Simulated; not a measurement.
Program: an electronic-structure code.

Input:

```yaml
crystal:
  lattice:
    - [5.643391, 0.0, 0.0]
    - [-2.821695, 4.913933, 0.0]
    - [0.0, 0.0, 18.902633]
  atoms:
    - { symbol: Ba, position: [0.0, 0.0, 0.0529027] }
    - { symbol: Ti, position: [0.3250602, 0.6501204, 0.1166971] }
    - { symbol: O, position: [0.15867049, 0.31711078, 0.15259528] }
    - { symbol: O, position: [0.15873172, 0.82320134, 0.14825143] }
    - { symbol: O, position: [0.6644545, 0.82352861, 0.14829292] }
    - { symbol: Ba, position: [0.66044877, 0.32092927, 0.18654086] }
    - { symbol: Ti, position: [0.99432673, 0.9889966, 0.24796341] }
    - { symbol: O, position: [0.82751512, 0.65581294, 0.28379737] }
    - { symbol: O, position: [0.82529496, 0.15189557, 0.285626] }
    - { symbol: O, position: [0.32641566, 0.15172359, 0.28563393] }
    - { symbol: Ba, position: [0.32535657, 0.65193591, 0.32646461] }
    - { symbol: Ti, position: [0.65585213, 0.31276012, 0.37670052] }
    - { symbol: O, position: [0.4978929, -0.00344408, 0.42018078] }
    - { symbol: O, position: [0.49816517, 0.47620296, 0.41917061] }
    - { symbol: O, position: [0.9769903, 0.47679913, 0.41916829] }
    - { symbol: C, position: [0.51147335, 0.22257304, 0.62732582] }
    - { symbol: F, position: [0.71485458, 0.45171518, 0.60227194] }
    - { symbol: F, position: [0.27830144, 0.16922229, 0.59771767] }
    - { symbol: F, position: [0.55935016, 0.01900173, 0.61653908] }
    - { symbol: F, position: [0.49321627, 0.2503996, 0.69799442] }
basis:
  ecutwfc: 420.0
kpoints:
  mp_grid: { grid: [3, 3, 1] }
hamiltonian:
  xc: pbesol
  pseudopotentials: { kind: paw, paw: { folder: soft_1 } }
scf:
  occupations: { method: gaussian, width: 0.05 }
  lower_state_search: "off"
  max_iter: 64
neb:
  images: 0
  f_tol: 0.05
  initial_path: idpp
  max_iterations: 8
  constraints: [{ sites: [0, 1] }]
  final_atoms:
    - { symbol: Ba, position: [0.0, 0.0, 0.05290268] }
    - { symbol: Ti, position: [0.32506013, 0.65012038, 0.11669706] }
    - { symbol: O, position: [0.15572016, 0.31582405, 0.15434052] }
    - { symbol: O, position: [0.16174111, 0.82655992, 0.15134025] }
    - { symbol: O, position: [0.66445207, 0.81812335, 0.1507434] }
    - { symbol: Ba, position: [0.66357811, 0.32206876, 0.17920072] }
    - { symbol: Ti, position: [1.00062199, 0.98859587, 0.24335368] }
    - { symbol: O, position: [0.84207613, 0.65210827, 0.282687] }
    - { symbol: O, position: [0.8196387, 0.1453058, 0.28226614] }
    - { symbol: O, position: [0.3287685, 0.16036898, 0.28162443] }
    - { symbol: Ba, position: [0.35217296, 0.67081337, 0.31748735] }
    - { symbol: Ti, position: [0.70808557, 0.33850717, 0.36447812] }
    - { symbol: O, position: [0.44554729, 0.04432668, 0.42046727] }
    - { symbol: O, position: [0.58311592, 0.55199132, 0.41600446] }
    - { symbol: O, position: [1.00044809, 0.44164885, 0.40538914] }
    - { symbol: C, position: [0.42219128, 0.02284333, 0.49156509] }
    - { symbol: F, position: [0.80371486, 0.82922924, 0.41575842] }
    - { symbol: F, position: [0.23337397, 0.08418334, 0.5143098] }
    - { symbol: F, position: [0.3460287, -0.23017905, 0.51315935] }
    - { symbol: F, position: [0.65790673, 0.19220062, 0.52480934] }
  order_check: true
```

Run as:

```bash
$ dft run input.yaml --threads 4 --pin off --max-ram 10240MiB --backend cpu --events-out ev --progress --plain --runs-dir out
```

Q: What does the program answer?

A: The program refused the input.

```
Error: invalid value for `neb.images`: must be ≥ 1; got 0
```

Timing: the PBEsol path search behind this (20 atoms in its input) lasted 0.02 s of wall time on 4 threads of Intel Xeon 6975P-C (Granite Rapids). The host was shared with other jobs. The program was a development build.
